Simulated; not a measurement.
# C₄H₆F₄: single points with varied inputs, part 2 of 2

Gaussian basis; the settings change from run to run.

### 6 r2SCAN50/aug-cc-pVDZ

Options: atoms shaken by 0.03 Å, D4 dispersion.

in.yaml

```yaml
crystal:
  periodic: [false, false, false]
  atoms:
    - {symbol: F, position_ang: [0.706837, -1.853369, -1.333500]}
    - {symbol: C, position_ang: [-0.346663, -1.041077, -0.915820]}
    - {symbol: C, position_ang: [0.118070, -0.234048, 0.203618]}
    - {symbol: C, position_ang: [1.251957, 0.696362, -0.160866]}
    - {symbol: F, position_ang: [1.805887, 1.297411, 0.882659]}
    - {symbol: C, position_ang: [-0.966602, 0.473307, 0.999310]}
    - {symbol: F, position_ang: [-1.646743, 1.215228, 0.133000]}
    - {symbol: F, position_ang: [-1.861795, -0.446861, 1.484728]}
    - {symbol: H, position_ang: [-0.704860, -0.374512, -1.777930]}
    - {symbol: H, position_ang: [-1.153749, -1.707999, -0.663661]}
    - {symbol: H, position_ang: [0.570637, -0.974422, 0.920326]}
    - {symbol: H, position_ang: [0.819005, 1.480299, -0.798324]}
    - {symbol: H, position_ang: [1.996615, 0.250109, -0.709927]}
    - {symbol: H, position_ang: [-0.594260, 1.153852, 1.731593]}
basis:
  gaussian: {orbitals: aug-cc-pVDZ}
hamiltonian: {xc: {name: r2SCAN50}, dispersion: d4}
```

On the command line:

```console
$ dft run in.yaml --threads 2 --pin off --events-out ev --progress --plain --max-ram 32768MiB --backend cpu
```

The log of the run, shortened:

```text
Functional definition: r2SCAN50
  name "r2SCAN50"
  cite "Bursch, Neugebauer, Ehlert & Grimme, J. Chem. Phys. 156, 134105 (2022) doi:10.1063/5.0086040"
  cite "Furness, Kaplan, Ning, Perdew & Sun, J. Phys. Chem. Lett. 11, 8208 (2020) doi:10.1021/acs.jpclett.0c02405"
  cite "Furness, Kaplan, Ning, Perdew & Sun, J. Phys. Chem. Lett. 11, 9248 (2020) doi:10.1021/acs.jpclett.0c03077"
  parent r2scan
[...]
2196 factors; their error is unknown
[...]
mean field -15104.38417407 eV, -555.0758802778 hartree, gradient 3.1e-5 eV, S^2 0.000000; 0 other end points of the search recorded, 0 dependent functions left out
reference -15104.38418961 eV, -555.0758808487 hartree; 33, 33 occupied and 205, 205 virtual orbitals, 2196 factors
Total energy: -15104.47455213 eV, -555.0792016101 hartree
```

Wall time 12 s (2 threads of AMD EPYC 7R13, shared host); peak memory 0.68 GiB.

### 7 B3LYP5/def2-SVPD

Options: atoms shaken by 0.15 Å.

in.yaml

```yaml
crystal:
  periodic: [false, false, false]
  atoms:
    - {symbol: F, position_ang: [0.559604, -1.899376, -1.640574]}
    - {symbol: C, position_ang: [-0.362267, -1.120459, -0.937992]}
    - {symbol: C, position_ang: [0.160956, -0.564201, 0.202725]}
    - {symbol: C, position_ang: [1.359879, 0.640518, -0.185264]}
    - {symbol: F, position_ang: [1.964003, 1.166755, 0.960843]}
    - {symbol: C, position_ang: [-1.238107, 0.667316, 1.077878]}
    - {symbol: F, position_ang: [-1.776948, 1.259246, 0.012134]}
    - {symbol: F, position_ang: [-1.774608, -0.013897, 1.571272]}
    - {symbol: H, position_ang: [-0.576326, -0.414147, -1.699707]}
    - {symbol: H, position_ang: [-1.244296, -1.714297, -0.870673]}
    - {symbol: H, position_ang: [0.523835, -1.018744, 1.021545]}
    - {symbol: H, position_ang: [1.013367, 1.861779, -0.751989]}
    - {symbol: H, position_ang: [2.042070, 0.440937, -0.713458]}
    - {symbol: H, position_ang: [-0.645639, 1.361157, 1.836139]}
basis:
  gaussian: {orbitals: def2-SVPD}
hamiltonian: {xc: {name: B3LYP5}}
output: {forces: true}
```

Same command.

The log of the run, shortened:

```text
Functional definition: B3LYP5
  name "B3LYP5"
  cite "Stephens, Devlin, Chabalowski & Frisch, J. Phys. Chem. 98, 11623 (1994) doi:10.1021/j100096a001"
  cite "Becke, Phys. Rev. A 38, 3098 (1988) doi:10.1103/PhysRevA.38.3098"
  cite "Lee, Yang & Parr, Phys. Rev. B 37, 785 (1988) doi:10.1103/PhysRevB.37.785"
  cite "Vosko, Wilk & Nusair, Can. J. Phys. 58, 1200 (1980) doi:10.1139/p80-159"
[...]
1800 factors; their error is unknown
[...]
mean field -15085.77423433 eV, -554.3919776065 hartree, gradient 5.9e-5 eV, S^2 0.000000; 0 other end points of the search recorded, 0 dependent functions left out
[...]
reference -15085.77454844 eV, -554.3919891500 hartree; 33, 33 occupied and 187, 187 virtual orbitals, 1800 factors
Total energy: -15085.77454844 eV, -554.3919891500 hartree
Atom 0 at     0.559604    -1.899376    -1.640574 Å, force     1.132580    -1.366399    -0.360867 eV/Å
[...]
Atom 4 at     1.964003     1.166755     0.960843 Å, force    -0.190789    -0.686164     0.735630 eV/Å
Atom 5 at    -1.238107     0.667316     1.077878 Å, force    27.607117    25.334276   -18.920436 eV/Å
Atom 6 at    -1.776948     1.259246     0.012134 Å, force    -1.138798     1.226668    -0.701822 eV/Å
Atom 7 at    -1.774608    -0.013897     1.571272 Å, force   -25.313458   -28.698879    20.894394 eV/Å
Atom 8 at    -0.576326    -0.414147    -1.699707 Å, force    -0.684208     1.590822    -0.550059 eV/Å
Atom 9 at    -1.244296    -1.714297    -0.870673 Å, force    -1.056078    -0.916523     0.626079 eV/Å
Atom 10 at     0.523835    -1.018744     1.021545 Å, force     1.258554    -2.448162     2.956835 eV/Å
Atom 11 at     1.013367     1.861779    -0.751989 Å, force    -0.071245    -3.890476     1.251565 eV/Å
Atom 12 at     2.042070     0.440937    -0.713458 Å, force    10.073006    -4.107006    -8.162730 eV/Å
Atom 13 at    -0.645639     1.361157     1.836139 Å, force    -0.500177     0.105300    -2.061267 eV/Å
Dipole moment:    -0.603642     0.057669     0.437543 e Å
```

Wall time 9 s (2 threads of AMD EPYC 7R13, shared host); peak memory 0.74 GiB.

Largest force 43.600 eV/Å, dipole 3.59 D.

### 8 wB97M-V/aug-cc-pVDZ

This run has high accuracy.

in.yaml

```yaml
crystal:
  periodic: [false, false, false]
  atoms:
    - {symbol: F, position_ang: [0.662761, -1.856347, -1.407327]}
    - {symbol: C, position_ang: [-0.354883, -1.052576, -0.927599]}
    - {symbol: C, position_ang: [0.160721, -0.249174, 0.252010]}
    - {symbol: C, position_ang: [1.235178, 0.726570, -0.180979]}
    - {symbol: F, position_ang: [1.796702, 1.327342, 0.931387]}
    - {symbol: C, position_ang: [-0.966498, 0.468748, 0.961112]}
    - {symbol: F, position_ang: [-1.647201, 1.261518, 0.087011]}
    - {symbol: F, position_ang: [-1.855393, -0.428504, 1.460154]}
    - {symbol: H, position_ang: [-0.683500, -0.403443, -1.743598]}
    - {symbol: H, position_ang: [-1.183895, -1.695268, -0.626004]}
    - {symbol: H, position_ang: [0.596724, -0.944563, 0.976968]}
    - {symbol: H, position_ang: [0.818568, 1.514896, -0.815172]}
    - {symbol: H, position_ang: [2.025455, 0.204031, -0.722996]}
    - {symbol: H, position_ang: [-0.617638, 1.097671, 1.783734]}
basis:
  gaussian: {orbitals: aug-cc-pVDZ}
hamiltonian: {xc: {name: wB97M-V}}
accuracy: high
```

Same command.

The log of the run, shortened:

```text
Functional definition: wB97M-V
  name "wB97M-V"
  cite "Mardirossian & Head-Gordon, J. Chem. Phys. 144, 214110 (2016) doi:10.1063/1.4952647"
  cite "Becke, J. Chem. Phys. 107, 8554 (1997) doi:10.1063/1.475007"
  cite "Vydrov & Van Voorhis, J. Chem. Phys. 133, 244103 (2010) doi:10.1063/1.3521275"
  # Of w^i u^j: cxij and so on, Table III.
[...]
  gx(w, u) = 1 - cx + cx01*u + cx10*w
  gss(w, u) = css00 + css04*u^4 + css10*w + css20*w^2 + css43*w^4*u^3
  gos(w, u) = cos00 + cos10*w + (cos20 + cos21*u)*w^2 + (cos60 + cos61*u)*w^6
[...]
      + integral(e_c_pw_mod_opposite_spin*gos(b97_w_opposite, b97_u_opposite)) + vv10(b, c)
4798 factors; integrals over basis functions are off by at most 3.3e-9 eV
753 factors; integrals over basis functions are off by at most 2.8e-9 eV
[...]
mean field -15110.73957542 eV, -555.3094369696 hartree, gradient 2.0e-8 eV, S^2 0.000000; 0 other end points of the search recorded, 0 dependent functions left out
reference -15110.73958880 eV, -555.3094374612 hartree; 33, 33 occupied and 205, 205 virtual orbitals, 4798 factors
Total energy: -15110.73958880 eV, -555.3094374612 hartree
```

Wall time 1.7 min (2 threads of AMD EPYC 7R13, shared host); peak memory 2.8 GiB.

### 9 wPBEh/def2-TZVPP

in.yaml: that of step 8 with these lines changed.

```diff
@@ -18,4 +18,3 @@
 basis:
-  gaussian: {orbitals: aug-cc-pVDZ}
-hamiltonian: {xc: {name: wB97M-V}}
-accuracy: high
+  gaussian: {orbitals: def2-TZVPP}
+hamiltonian: {xc: {name: wPBEh}}
```

On the command line:

```console
$ dft run in.yaml --threads 2 --pin off --events-out ev --progress --plain --max-ram 32768MiB --backend cuda --devices 0, --max-vram 18GiB
```

The log of the run, shortened:

```text
Functional definition: wPBEh
  name "wPBEh"
  cite "Heyd, Scuseria & Ernzerhof, J. Chem. Phys. 118, 8207 (2003) doi:10.1063/1.1564060"
  cite "Krukau, Vydrov, Izmaylov & Scuseria, J. Chem. Phys. 125, 224106 (2006) doi:10.1063/1.2404663"
  cite "Heyd & Scuseria, J. Chem. Phys. 120, 7274 (2004) doi:10.1063/1.1668634"
  cite "Ernzerhof & Perdew, J. Chem. Phys. 109, 3313 (1998) doi:10.1063/1.476928"
  cite "Perdew, Burke & Ernzerhof, Phys. Rev. Lett. 77, 3865 (1996) doi:10.1103/PhysRevLett.77.3865"
  parent pbe
[...]
1698 factors; their error is unknown
119 factors; integrals over basis functions are off by at most 2.1e-7 eV
[...]
mean field -15105.76507008 eV, -555.1266272701 hartree, gradient 7.9e-5 eV, S^2 0.000000; 0 other end points of the search recorded, 0 dependent functions left out
reference -15105.76510476 eV, -555.1266285447 hartree; 33, 33 occupied and 299, 299 virtual orbitals, 1698 factors
Total energy: -15105.76510476 eV, -555.1266285447 hartree
```

It took 6.5 s on 1 × H100 (card shared with other runs) with 2 threads of AMD EPYC 7R13, shared host; peak host memory 0.84 GiB.

### 10 BHLYP/def2-mTZVPP

Set apart from the defaults: high accuracy.

in.yaml: that of step 9 with these lines changed.

```diff
@@ -18,3 +18,4 @@
 basis:
-  gaussian: {orbitals: def2-TZVPP}
-hamiltonian: {xc: {name: wPBEh}}
+  gaussian: {orbitals: def2-mTZVPP}
+hamiltonian: {xc: {name: BHLYP}}
+accuracy: high
```

On the command line:

```console
$ dft run in.yaml --threads 2 --pin off --events-out ev --progress --plain --max-ram 32768MiB --backend cpu
```

The log of the run:

```text
Functional definition: BHLYP
  name "BHLYP"
  cite "Becke, J. Chem. Phys. 98, 1372 (1993) doi:10.1063/1.464304"
  cite "Becke, Phys. Rev. A 38, 3098 (1988) doi:10.1103/PhysRevA.38.3098"
  cite "Lee, Yang & Parr, Phys. Rev. B 37, 785 (1988) doi:10.1103/PhysRevB.37.785"
  parameter a = 0.5
  exchange = (1 - a)*b88_x + a*exact_x
  correlation = lyp_c
4384 factors; integrals over basis functions are off by at most 2.4e-8 eV
mean field evaluation 1: about -15108.8364 eV, gradient 4.8e1 eV
mean field evaluation 2: about -15110.1090 eV, gradient 4.3e1 eV
mean field evaluation 4: about -15112.6276 eV, gradient 2.2e0 eV
mean field evaluation 8: about -15112.6990 eV, gradient 9.3e-2 eV
mean field evaluation 16: about -15112.6990 eV, gradient 4.9e-5 eV
mean field -15112.69902724 eV, -555.3814454959 hartree, gradient 2.6e-8 eV, S^2 0.000000; 0 other end points of the search recorded, 0 dependent functions left out
reference -15112.69905433 eV, -555.3814464911 hartree; 33, 33 occupied and 169, 169 virtual orbitals, 4384 factors
Total energy: -15112.69905433 eV, -555.3814464911 hartree
```

Wall time 17 s (2 threads of AMD EPYC 7R13, shared host); peak memory 1.4 GiB.

### 11 All runs side by side

| level | charge | multiplicity | geometry | functions | energy (eV) | time |
| --- | --- | --- | --- | --- | --- | --- |
| wPBEh/def2-SVP | 1 | 2 | relaxed | 142 | -15076.173 | 32 s |
| revPBE/def2-SVP | 0 | 1 | relaxed | 142 | -15097.282 | 2.3 s |
| RPA/cc-pVTZ | 0 | 1 | shaken | 324 | -15092.340 | 12 s |
| wB97M-V/def2-mTZVP | 0 | 1 | relaxed | 170 | -15114.564 | 14 s |
| r2SCAN50/aug-cc-pVDZ | 0 | 1 | shaken | 238 | -15104.475 | 12 s |
| B3LYP5/def2-SVPD | 0 | 1 | shaken | 220 | -15085.775 | 9 s |
| wB97M-V/aug-cc-pVDZ | 0 | 1 | relaxed | 238 | -15110.740 | 1.7 min |
| wPBEh/def2-TZVPP | 0 | 1 | relaxed | 332 | -15105.765 | 6.5 s |
| BHLYP/def2-mTZVPP | 0 | 1 | relaxed | 202 | -15112.699 | 17 s |

### 12 Summary of results

This closing draws on all 2 parts.

| quantity | value |
| --- | --- |
| runs | 9 |
| quickest | revPBE/def2-SVP, 2.3 s |
| slowest | wB97M-V/aug-cc-pVDZ, 1.7 min |
| spread of total energies, same state and geometry | 17.3 eV |

Run time spans a factor of 45, from revPBE/def2-SVP to wB97M-V/aug-cc-pVDZ. The jobs differ in tasks and options as well as level. Total energies at one charge and spin differ by 17 eV between levels, so only differences within one level mean anything. At the PBE0-D4/def2-TZVP geometry and in the same state, runs without warnings or point charges leave forces up to 0.56 eV/Å (wB97M-V/def2-mTZVP), against 43.6 eV/Å where the atoms were moved.
